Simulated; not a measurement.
# ZrH2 (quintet): B3LYP, wB97M-V, HSE06 over a scan of the angle H2–Zr1–H3, def2-SVP

How well do these functionals follow the top wave-function level for ZrH2 (quintet) over a scan of the angle H2–Zr1–H3?

Program: an electronic-structure code, Gaussian basis. Level of theory: def2-SVP, all electrons in the functionals. These are calculated values, not measurements.

Plan: B3LYP, wB97M-V, HSE06, at 66.3°; 87.0°; 107.4°; 125.8°; 138.4°; 159.6°; 180.0°.

25 further runs of the same task are left out: 18 for a known fault of the program, 7 that didn't finish.

## (1) What is computed

The geometry derives from a PBE0/def2-TZVP stationary point (not a proven minimum). One angle is set to the value named; bond lengths are kept. No spin-orbit coupling is included. Elements past krypton take def2 core potentials.

3 atoms, charge 0, spin multiplicity 5.

Atoms are counted from 1 here; the program's logs count them from 0.

Bond lengths: Zr1–H2 1.969 Å, Zr1–H3 1.969 Å. Angles: H2–Zr1–H3 180.0°.

As a file:

```xyz
3
H2Zr
Zr    0.0000    0.0000    0.0000
H     0.0000    0.0000   -1.9688
H     0.0000    0.0000    1.9688
```

No dispersion term is added; wB97M-V holds VV10 nonlocal correlation. B3LYP takes the VWN-RPA correlation. HSE06 is the plane-wave form.

The geometry shown and the zero of energy belong to the point 180.0°. The yardstick, FCI, and other wave-function levels (R restricted, U unrestricted, valence and pair active spaces) come from earlier runs.

## (2) B3LYP, 66.3°

The input, in.yaml:

```yaml
crystal:
  periodic: [false, false, false]
  atoms:
    - {symbol: Zr, position_ang: [-0.035638, 0.000000, 0.000000]}
    - {symbol: H, position_ang: [1.612724, 0.000000, -1.076604]}
    - {symbol: H, position_ang: [1.612724, 0.000000, 1.076604]}
basis:
  gaussian: {orbitals: def2-SVP}
magnetization: {spin_polarized: true, initial_magnetization: 4}
hamiltonian: {xc: {name: B3LYP}}
```

The run is started by

```bash
$ dft run in.yaml --threads 1 --pin off --events-out ev --progress --plain --max-ram 2393MiB
```

Output:

```text
Functional definition: B3LYP
  name "B3LYP"
  cite "Stephens, Devlin, Chabalowski & Frisch, J. Phys. Chem. 98, 11623 (1994) doi:10.1021/j100096a001"
  cite "Becke, Phys. Rev. A 38, 3098 (1988) doi:10.1103/PhysRevA.38.3098"
  cite "Lee, Yang & Parr, Phys. Rev. B 37, 785 (1988) doi:10.1103/PhysRevB.37.785"
  cite "Vosko, Wilk & Nusair, Can. J. Phys. 58, 1200 (1980) doi:10.1139/p80-159"
  parameter a0 = 0.2
  parameter ax = 0.72
  parameter ac = 0.81
  exchange = (1 - a0 - ax)*slater_x + ax*b88_x + a0*exact_x
  correlation = (1 - ac)*vwn_rpa_c + ac*lyp_c
438 factors; their error is unknown
mean field evaluation 1: about -1305.6656 eV, gradient 1.1e1 eV
mean field evaluation 2: about -1305.7489 eV, gradient 1.2e1 eV
mean field evaluation 4: about -1306.6363 eV, gradient 4.6e-1 eV
mean field evaluation 8: about -1306.6534 eV, gradient 8.2e-2 eV
mean field evaluation 16: about -1306.6535 eV, gradient 1.1e-4 eV
mean field evaluation 32: about -1306.6442 eV, gradient 6.0e-1 eV
mean field -1306.65354733 eV, -48.0186321829 hartree, gradient 2.6e-6 eV, S^2 6.006801; 4 other end points of the search recorded, 0 dependent functions left out
reference -1306.65376008 eV, -48.0186400013 hartree; 9, 5 occupied and 32, 36 virtual orbitals, 438 factors
Total energy: -1306.65376008 eV, -48.0186400013 hartree
```

Run time: 2.4 s. Hardware: 1 thread of Intel Xeon 6975P-C, shared host.

From the report: ⟨S²⟩ of the determinant 6.007 (pure quintet: 6.00).

## (3) B3LYP, 87.0°

The input, in.yaml:

```yaml
crystal:
  periodic: [false, false, false]
  atoms:
    - {symbol: Zr, position_ang: [-0.030876, 0.000000, 0.000000]}
    - {symbol: H, position_ang: [1.397241, 0.000000, -1.355232]}
    - {symbol: H, position_ang: [1.397241, 0.000000, 1.355232]}
basis:
  gaussian: {orbitals: def2-SVP}
magnetization: {spin_polarized: true, initial_magnetization: 4}
hamiltonian: {xc: {name: B3LYP}}
```

Same command.

Output, shortened:

```text
Functional definition: B3LYP
  name "B3LYP"
  cite "Stephens, Devlin, Chabalowski & Frisch, J. Phys. Chem. 98, 11623 (1994) doi:10.1021/j100096a001"
  cite "Becke, Phys. Rev. A 38, 3098 (1988) doi:10.1103/PhysRevA.38.3098"
  cite "Lee, Yang & Parr, Phys. Rev. B 37, 785 (1988) doi:10.1103/PhysRevB.37.785"
  cite "Vosko, Wilk & Nusair, Can. J. Phys. 58, 1200 (1980) doi:10.1139/p80-159"
[...]
438 factors; their error is unknown
[...]
mean field -1306.22887820 eV, -48.0030258802 hartree, gradient 8.3e-6 eV, S^2 6.008390; 6 other end points of the search recorded, 0 dependent functions left out
reference -1306.22909730 eV, -48.0030339319 hartree; 9, 5 occupied and 32, 36 virtual orbitals, 438 factors
Total energy: -1306.22909730 eV, -48.0030339319 hartree
```

Wall time 4.8 s (1 thread of Intel Xeon 6975P-C, shared host).

From the report: ⟨S²⟩ of the determinant 6.008 (pure quintet: 6.00).

## (4) B3LYP, 107.4°

The input, in.yaml:

```yaml
crystal:
  periodic: [false, false, false]
  atoms:
    - {symbol: Zr, position_ang: [-0.025200, 0.000000, 0.000000]}
    - {symbol: H, position_ang: [1.140356, 0.000000, -1.586712]}
    - {symbol: H, position_ang: [1.140356, 0.000000, 1.586712]}
basis:
  gaussian: {orbitals: def2-SVP}
magnetization: {spin_polarized: true, initial_magnetization: 4}
hamiltonian: {xc: {name: B3LYP}}
```

Same command.

Output, shortened:

```text
Functional definition: B3LYP
  name "B3LYP"
  cite "Stephens, Devlin, Chabalowski & Frisch, J. Phys. Chem. 98, 11623 (1994) doi:10.1021/j100096a001"
  cite "Becke, Phys. Rev. A 38, 3098 (1988) doi:10.1103/PhysRevA.38.3098"
  cite "Lee, Yang & Parr, Phys. Rev. B 37, 785 (1988) doi:10.1103/PhysRevB.37.785"
  cite "Vosko, Wilk & Nusair, Can. J. Phys. 58, 1200 (1980) doi:10.1139/p80-159"
[...]
438 factors; their error is unknown
[...]
mean field -1306.26939147 eV, -48.0045147152 hartree, gradient 8.5e-6 eV, S^2 6.010144; 3 other end points of the search recorded, 0 dependent functions left out
reference -1306.26961266 eV, -48.0045228441 hartree; 9, 5 occupied and 32, 36 virtual orbitals, 438 factors
Total energy: -1306.26961266 eV, -48.0045228441 hartree
```

Wall time 2 s (1 thread of Intel Xeon 6975P-C, shared host).

From the report: ⟨S²⟩ of the determinant 6.010 (pure quintet: 6.00).

## (5) B3LYP, 125.8°

The input, in.yaml:

```yaml
crystal:
  periodic: [false, false, false]
  atoms:
    - {symbol: Zr, position_ang: [-0.019391, 0.000000, 0.000000]}
    - {symbol: H, position_ang: [0.877486, 0.000000, -1.752651]}
    - {symbol: H, position_ang: [0.877486, 0.000000, 1.752651]}
basis:
  gaussian: {orbitals: def2-SVP}
magnetization: {spin_polarized: true, initial_magnetization: 4}
hamiltonian: {xc: {name: B3LYP}}
```

The command is unchanged.

Output, shortened:

```text
Functional definition: B3LYP
  name "B3LYP"
  cite "Stephens, Devlin, Chabalowski & Frisch, J. Phys. Chem. 98, 11623 (1994) doi:10.1021/j100096a001"
  cite "Becke, Phys. Rev. A 38, 3098 (1988) doi:10.1103/PhysRevA.38.3098"
  cite "Lee, Yang & Parr, Phys. Rev. B 37, 785 (1988) doi:10.1103/PhysRevB.37.785"
  cite "Vosko, Wilk & Nusair, Can. J. Phys. 58, 1200 (1980) doi:10.1139/p80-159"
[...]
438 factors; their error is unknown
[...]
mean field -1306.42792953 eV, -48.0103408814 hartree, gradient 4.1e-6 eV, S^2 6.010157; 3 other end points of the search recorded, 0 dependent functions left out
reference -1306.42815082 eV, -48.0103490140 hartree; 9, 5 occupied and 32, 36 virtual orbitals, 438 factors
Total energy: -1306.42815082 eV, -48.0103490140 hartree
```

It took 2.3 s on 1 thread of Intel Xeon 6975P-C, shared host.

From the report: ⟨S²⟩ of the determinant 6.010 (pure quintet: 6.00).

## (6) B3LYP, 138.4°

The input, in.yaml:

```yaml
crystal:
  periodic: [false, false, false]
  atoms:
    - {symbol: Zr, position_ang: [-0.015116, 0.000000, 0.000000]}
    - {symbol: H, position_ang: [0.684019, 0.000000, -1.840485]}
    - {symbol: H, position_ang: [0.684019, 0.000000, 1.840485]}
basis:
  gaussian: {orbitals: def2-SVP}
magnetization: {spin_polarized: true, initial_magnetization: 4}
hamiltonian: {xc: {name: B3LYP}}
```

Same command.

Output, shortened:

```text
Functional definition: B3LYP
  name "B3LYP"
  cite "Stephens, Devlin, Chabalowski & Frisch, J. Phys. Chem. 98, 11623 (1994) doi:10.1021/j100096a001"
  cite "Becke, Phys. Rev. A 38, 3098 (1988) doi:10.1103/PhysRevA.38.3098"
  cite "Lee, Yang & Parr, Phys. Rev. B 37, 785 (1988) doi:10.1103/PhysRevB.37.785"
  cite "Vosko, Wilk & Nusair, Can. J. Phys. 58, 1200 (1980) doi:10.1139/p80-159"
[...]
438 factors; their error is unknown
[...]
mean field -1306.53782665 eV, -48.0143795262 hartree, gradient 9.4e-6 eV, S^2 6.009720; 6 other end points of the search recorded, 0 dependent functions left out
reference -1306.53804755 eV, -48.0143876441 hartree; 9, 5 occupied and 32, 36 virtual orbitals, 438 factors
Total energy: -1306.53804755 eV, -48.0143876441 hartree
```

Run time: 4.1 s. Hardware: 1 thread of Intel Xeon 6975P-C, shared host.

From the report: ⟨S²⟩ of the determinant 6.010 (pure quintet: 6.00).

## (7) B3LYP, 159.6°

The input, in.yaml:

```yaml
crystal:
  periodic: [false, false, false]
  atoms:
    - {symbol: Zr, position_ang: [-0.007538, 0.000000, 0.000000]}
    - {symbol: H, position_ang: [0.341107, 0.000000, -1.937684]}
    - {symbol: H, position_ang: [0.341107, 0.000000, 1.937684]}
basis:
  gaussian: {orbitals: def2-SVP}
magnetization: {spin_polarized: true, initial_magnetization: 4}
hamiltonian: {xc: {name: B3LYP}}
```

Same command.

Output, shortened:

```text
Functional definition: B3LYP
  name "B3LYP"
  cite "Stephens, Devlin, Chabalowski & Frisch, J. Phys. Chem. 98, 11623 (1994) doi:10.1021/j100096a001"
  cite "Becke, Phys. Rev. A 38, 3098 (1988) doi:10.1103/PhysRevA.38.3098"
  cite "Lee, Yang & Parr, Phys. Rev. B 37, 785 (1988) doi:10.1103/PhysRevB.37.785"
  cite "Vosko, Wilk & Nusair, Can. J. Phys. 58, 1200 (1980) doi:10.1139/p80-159"
[...]
438 factors; their error is unknown
[...]
mean field -1306.71466083 eV, -48.0208780625 hartree, gradient 8.0e-6 eV, S^2 6.008284; 21 other end points of the search recorded, 0 dependent functions left out
reference -1306.71488119 eV, -48.0208861607 hartree; 9, 5 occupied and 32, 36 virtual orbitals, 438 factors
Total energy: -1306.71488119 eV, -48.0208861607 hartree
```

It took 28 s on 1 thread of Intel Xeon 6975P-C, shared host.

From the report: ⟨S²⟩ of the determinant 6.008 (pure quintet: 6.00).

## (8) B3LYP, 180.0°

The input, in.yaml:

```yaml
crystal:
  periodic: [false, false, false]
  atoms:
    - {symbol: Zr, position_ang: [0.000000, 0.000000, 0.000000]}
    - {symbol: H, position_ang: [0.000000, 0.000000, -1.968800]}
    - {symbol: H, position_ang: [0.000000, 0.000000, 1.968800]}
basis:
  gaussian: {orbitals: def2-SVP}
magnetization: {spin_polarized: true, initial_magnetization: 4}
hamiltonian: {xc: {name: B3LYP}}
```

Launched as before.

Output, shortened:

```text
Functional definition: B3LYP
  name "B3LYP"
  cite "Stephens, Devlin, Chabalowski & Frisch, J. Phys. Chem. 98, 11623 (1994) doi:10.1021/j100096a001"
  cite "Becke, Phys. Rev. A 38, 3098 (1988) doi:10.1103/PhysRevA.38.3098"
  cite "Lee, Yang & Parr, Phys. Rev. B 37, 785 (1988) doi:10.1103/PhysRevB.37.785"
  cite "Vosko, Wilk & Nusair, Can. J. Phys. 58, 1200 (1980) doi:10.1139/p80-159"
[...]
438 factors; their error is unknown
[...]
mean field -1306.79776158 eV, -48.0239319587 hartree, gradient 8.0e-6 eV, S^2 6.007744; 13 other end points of the search recorded, 0 dependent functions left out
reference -1306.79798327 eV, -48.0239401057 hartree; 9, 5 occupied and 32, 36 virtual orbitals, 438 factors
Total energy: -1306.79798327 eV, -48.0239401057 hartree
```

Run time: 6 s. Hardware: 1 thread of Intel Xeon 6975P-C, shared host.

From the report: ⟨S²⟩ of the determinant 6.008 (pure quintet: 6.00).

## (9) wB97M-V, 66.3°

The input, in.yaml:

```yaml
crystal:
  periodic: [false, false, false]
  atoms:
    - {symbol: Zr, position_ang: [-0.035638, 0.000000, 0.000000]}
    - {symbol: H, position_ang: [1.612724, 0.000000, -1.076604]}
    - {symbol: H, position_ang: [1.612724, 0.000000, 1.076604]}
basis:
  gaussian: {orbitals: def2-SVP}
magnetization: {spin_polarized: true, initial_magnetization: 4}
hamiltonian: {xc: {name: wB97M-V}}
output: {forces: true, orbitals: {seedname: orbitals}}
```

Same command.

Output, shortened:

```text
Functional definition: wB97M-V
  name "wB97M-V"
  cite "Mardirossian & Head-Gordon, J. Chem. Phys. 144, 214110 (2016) doi:10.1063/1.4952647"
  cite "Becke, J. Chem. Phys. 107, 8554 (1997) doi:10.1063/1.475007"
  cite "Vydrov & Van Voorhis, J. Chem. Phys. 133, 244103 (2010) doi:10.1063/1.3521275"
  # Of w^i u^j: cxij and so on, Table III.
[...]
  gx(w, u) = 1 - cx + cx01*u + cx10*w
  gss(w, u) = css00 + css04*u^4 + css10*w + css20*w^2 + css43*w^4*u^3
  gos(w, u) = cos00 + cos10*w + (cos20 + cos21*u)*w^2 + (cos60 + cos61*u)*w^6
[...]
      + integral(e_c_pw_mod_opposite_spin*gos(b97_w_opposite, b97_u_opposite)) + vv10(b, c)
436 factors; integrals over basis functions are off by at most 8.8e-4 eV
128 factors; integrals over basis functions are off by at most 6.5e-5 eV
[...]
mean field -1303.19443695 eV, -47.8915122209 hartree, gradient 6.5e-6 eV, S^2 6.005926; 3 other end points of the search recorded, 0 dependent functions left out
[...]
reference -1303.19448787 eV, -47.8915140923 hartree; 9, 5 occupied and 32, 36 virtual orbitals, 436 factors
Total energy: -1303.19448787 eV, -47.8915140923 hartree
Atom 0 at    -0.035638     0.000000     0.000000 Å, force    -1.067232    -0.000000    -0.000000 eV/Å
Atom 1 at     1.612724     0.000000    -1.076604 Å, force     0.533616     0.000000     0.675993 eV/Å
Atom 2 at     1.612724     0.000000     1.076604 Å, force     0.533616     0.000000    -0.675993 eV/Å
Dipole moment:    -0.439314     0.000000     0.000000 e Å
```

Run time: 13 s. Hardware: 1 thread of Intel Xeon 6975P-C, shared host; peak memory 0.25 GiB.

From the report: ⟨S²⟩ of the determinant 6.006 (pure quintet: 6.00).

## (10) wB97M-V, 87.0°

The input, in.yaml:

```yaml
crystal:
  periodic: [false, false, false]
  atoms:
    - {symbol: Zr, position_ang: [-0.030876, 0.000000, 0.000000]}
    - {symbol: H, position_ang: [1.397241, 0.000000, -1.355232]}
    - {symbol: H, position_ang: [1.397241, 0.000000, 1.355232]}
basis:
  gaussian: {orbitals: def2-SVP}
magnetization: {spin_polarized: true, initial_magnetization: 4}
hamiltonian: {xc: {name: wB97M-V}}
output: {forces: true, orbitals: {seedname: orbitals}}
```

The command is unchanged.

Output, shortened:

```text
Functional definition: wB97M-V
  name "wB97M-V"
  cite "Mardirossian & Head-Gordon, J. Chem. Phys. 144, 214110 (2016) doi:10.1063/1.4952647"
  cite "Becke, J. Chem. Phys. 107, 8554 (1997) doi:10.1063/1.475007"
  cite "Vydrov & Van Voorhis, J. Chem. Phys. 133, 244103 (2010) doi:10.1063/1.3521275"
  # Of w^i u^j: cxij and so on, Table III.
[...]
  gx(w, u) = 1 - cx + cx01*u + cx10*w
  gss(w, u) = css00 + css04*u^4 + css10*w + css20*w^2 + css43*w^4*u^3
  gos(w, u) = cos00 + cos10*w + (cos20 + cos21*u)*w^2 + (cos60 + cos61*u)*w^6
[...]
      + integral(e_c_pw_mod_opposite_spin*gos(b97_w_opposite, b97_u_opposite)) + vv10(b, c)
436 factors; integrals over basis functions are off by at most 9.2e-4 eV
128 factors; integrals over basis functions are off by at most 5.4e-5 eV
[...]
mean field -1302.77181105 eV, -47.8759810058 hartree, gradient 6.2e-6 eV, S^2 6.008782; 6 other end points of the search recorded, 0 dependent functions left out
[...]
reference -1302.77186308 eV, -47.8759829177 hartree; 9, 5 occupied and 32, 36 virtual orbitals, 436 factors
WARN: the results are in doubt because the forces break the atoms' symmetry
Total energy: -1302.77186308 eV, -47.8759829177 hartree
Atom 0 at    -0.030876     0.000000     0.000000 Å, force    -0.799563    -0.000000    -0.446078 eV/Å
Atom 1 at     1.397241     0.000000    -1.355232 Å, force     0.164747     0.000000     0.251654 eV/Å
Atom 2 at     1.397241     0.000000     1.355232 Å, force     0.634816     0.000000     0.194424 eV/Å
Dipole moment:    -0.389352     0.000000     0.278617 e Å
In doubt: the forces break the atoms' symmetry
```

Run time: 19 s. Hardware: 1 thread of Intel Xeon 6975P-C, shared host; peak memory 0.25 GiB.

From the report: ⟨S²⟩ of the determinant 6.009 (pure quintet: 6.00). Mind the lines of doubt at the end of the log.

## (11) wB97M-V, 107.4°

The input, in.yaml:

```yaml
crystal:
  periodic: [false, false, false]
  atoms:
    - {symbol: Zr, position_ang: [-0.025200, 0.000000, 0.000000]}
    - {symbol: H, position_ang: [1.140356, 0.000000, -1.586712]}
    - {symbol: H, position_ang: [1.140356, 0.000000, 1.586712]}
basis:
  gaussian: {orbitals: def2-SVP}
magnetization: {spin_polarized: true, initial_magnetization: 4}
hamiltonian: {xc: {name: wB97M-V}}
output: {orbitals: {seedname: orbitals}}
```

Launched as before.

Output, shortened:

```text
Functional definition: wB97M-V
  name "wB97M-V"
  cite "Mardirossian & Head-Gordon, J. Chem. Phys. 144, 214110 (2016) doi:10.1063/1.4952647"
  cite "Becke, J. Chem. Phys. 107, 8554 (1997) doi:10.1063/1.475007"
  cite "Vydrov & Van Voorhis, J. Chem. Phys. 133, 244103 (2010) doi:10.1063/1.3521275"
  # Of w^i u^j: cxij and so on, Table III.
[...]
  gx(w, u) = 1 - cx + cx01*u + cx10*w
  gss(w, u) = css00 + css04*u^4 + css10*w + css20*w^2 + css43*w^4*u^3
  gos(w, u) = cos00 + cos10*w + (cos20 + cos21*u)*w^2 + (cos60 + cos61*u)*w^6
[...]
      + integral(e_c_pw_mod_opposite_spin*gos(b97_w_opposite, b97_u_opposite)) + vv10(b, c)
423 factors; their error is unknown
128 factors; integrals over basis functions are off by at most 6.3e-5 eV
[...]
mean field -1302.69340304 eV, -47.8730995643 hartree, gradient 9.9e-6 eV, S^2 6.010997; 7 other end points of the search recorded, 0 dependent functions left out
reference -1302.69345604 eV, -47.8731015122 hartree; 9, 5 occupied and 32, 36 virtual orbitals, 423 factors
Total energy: -1302.69345604 eV, -47.8731015122 hartree
```

Run time: 17 s. Hardware: 1 thread of Intel Xeon 6975P-C, shared host; peak memory 0.25 GiB.

From the report: ⟨S²⟩ of the determinant 6.011 (pure quintet: 6.00).

## (12) wB97M-V, 125.8°

The input, in.yaml:

```yaml
crystal:
  periodic: [false, false, false]
  atoms:
    - {symbol: Zr, position_ang: [-0.019391, 0.000000, 0.000000]}
    - {symbol: H, position_ang: [0.877486, 0.000000, -1.752651]}
    - {symbol: H, position_ang: [0.877486, 0.000000, 1.752651]}
basis:
  gaussian: {orbitals: def2-SVP}
magnetization: {spin_polarized: true, initial_magnetization: 4}
hamiltonian: {xc: {name: wB97M-V}}
output: {forces: true, orbitals: {seedname: orbitals}}
```

The command is unchanged.

Output, shortened:

```text
Functional definition: wB97M-V
  name "wB97M-V"
  cite "Mardirossian & Head-Gordon, J. Chem. Phys. 144, 214110 (2016) doi:10.1063/1.4952647"
  cite "Becke, J. Chem. Phys. 107, 8554 (1997) doi:10.1063/1.475007"
  cite "Vydrov & Van Voorhis, J. Chem. Phys. 133, 244103 (2010) doi:10.1063/1.3521275"
  # Of w^i u^j: cxij and so on, Table III.
[...]
  gx(w, u) = 1 - cx + cx01*u + cx10*w
  gss(w, u) = css00 + css04*u^4 + css10*w + css20*w^2 + css43*w^4*u^3
  gos(w, u) = cos00 + cos10*w + (cos20 + cos21*u)*w^2 + (cos60 + cos61*u)*w^6
[...]
      + integral(e_c_pw_mod_opposite_spin*gos(b97_w_opposite, b97_u_opposite)) + vv10(b, c)
436 factors; integrals over basis functions are off by at most 9.9e-4 eV
128 factors; integrals over basis functions are off by at most 7.0e-5 eV
[...]
mean field -1302.76218873 eV, -47.8756273919 hartree, gradient 3.4e-8 eV, S^2 6.013436; 7 other end points of the search recorded, 0 dependent functions left out
[...]
reference -1302.76224185 eV, -47.8756293441 hartree; 9, 5 occupied and 32, 36 virtual orbitals, 436 factors
WARN: the results are in doubt because the forces break the atoms' symmetry
Total energy: -1302.76224185 eV, -47.8756293441 hartree
Atom 0 at    -0.019391     0.000000     0.000000 Å, force     0.134707    -0.000000    -0.352130 eV/Å
Atom 1 at     0.877486     0.000000    -1.752651 Å, force    -0.157451    -0.000000    -0.042476 eV/Å
Atom 2 at     0.877486     0.000000     1.752651 Å, force     0.022743    -0.000000     0.394605 eV/Å
Dipole moment:    -0.175439    -0.000000     0.217836 e Å
In doubt: the forces break the atoms' symmetry
```

It took 22 s on 1 thread of Intel Xeon 6975P-C, shared host; peak memory 0.25 GiB.

From the report: ⟨S²⟩ of the determinant 6.013 (pure quintet: 6.00). Mind the lines of doubt at the end of the log.

## (13) wB97M-V, 138.4°

The input, in.yaml:

```yaml
crystal:
  periodic: [false, false, false]
  atoms:
    - {symbol: Zr, position_ang: [-0.015116, 0.000000, 0.000000]}
    - {symbol: H, position_ang: [0.684019, 0.000000, -1.840485]}
    - {symbol: H, position_ang: [0.684019, 0.000000, 1.840485]}
basis:
  gaussian: {orbitals: def2-SVP}
magnetization: {spin_polarized: true, initial_magnetization: 4}
hamiltonian: {xc: {name: wB97M-V}}
output: {forces: true, orbitals: {seedname: orbitals}}
```

Launched as before.

Output, shortened:

```text
Functional definition: wB97M-V
  name "wB97M-V"
  cite "Mardirossian & Head-Gordon, J. Chem. Phys. 144, 214110 (2016) doi:10.1063/1.4952647"
  cite "Becke, J. Chem. Phys. 107, 8554 (1997) doi:10.1063/1.475007"
  cite "Vydrov & Van Voorhis, J. Chem. Phys. 133, 244103 (2010) doi:10.1063/1.3521275"
  # Of w^i u^j: cxij and so on, Table III.
[...]
  gx(w, u) = 1 - cx + cx01*u + cx10*w
  gss(w, u) = css00 + css04*u^4 + css10*w + css20*w^2 + css43*w^4*u^3
  gos(w, u) = cos00 + cos10*w + (cos20 + cos21*u)*w^2 + (cos60 + cos61*u)*w^6
[...]
      + integral(e_c_pw_mod_opposite_spin*gos(b97_w_opposite, b97_u_opposite)) + vv10(b, c)
436 factors; integrals over basis functions are off by at most 1.0e-3 eV
128 factors; integrals over basis functions are off by at most 7.2e-5 eV
[...]
mean field -1302.83679506 eV, -47.8783691239 hartree, gradient 4.3e-9 eV, S^2 6.014395; 7 other end points of the search recorded, 0 dependent functions left out
[...]
reference -1302.83684806 eV, -47.8783710715 hartree; 9, 5 occupied and 32, 36 virtual orbitals, 436 factors
WARN: the results are in doubt because the forces break the atoms' symmetry
Total energy: -1302.83684806 eV, -47.8783710715 hartree
Atom 0 at    -0.015116     0.000000     0.000000 Å, force     0.265427    -0.000000     0.203392 eV/Å
Atom 1 at     0.684019     0.000000    -1.840485 Å, force    -0.094083    -0.000000    -0.267028 eV/Å
Atom 2 at     0.684019     0.000000     1.840485 Å, force    -0.171344     0.000000     0.063636 eV/Å
Dipole moment:    -0.128778    -0.000000    -0.138112 e Å
In doubt: the forces break the atoms' symmetry
```

Run time: 68 s. Hardware: 1 thread of Intel Xeon 6975P-C, shared host; peak memory 0.26 GiB.

From the report: ⟨S²⟩ of the determinant 6.014 (pure quintet: 6.00). The program marks this result as in doubt; its last lines say why.

[end of part 1 of 2]
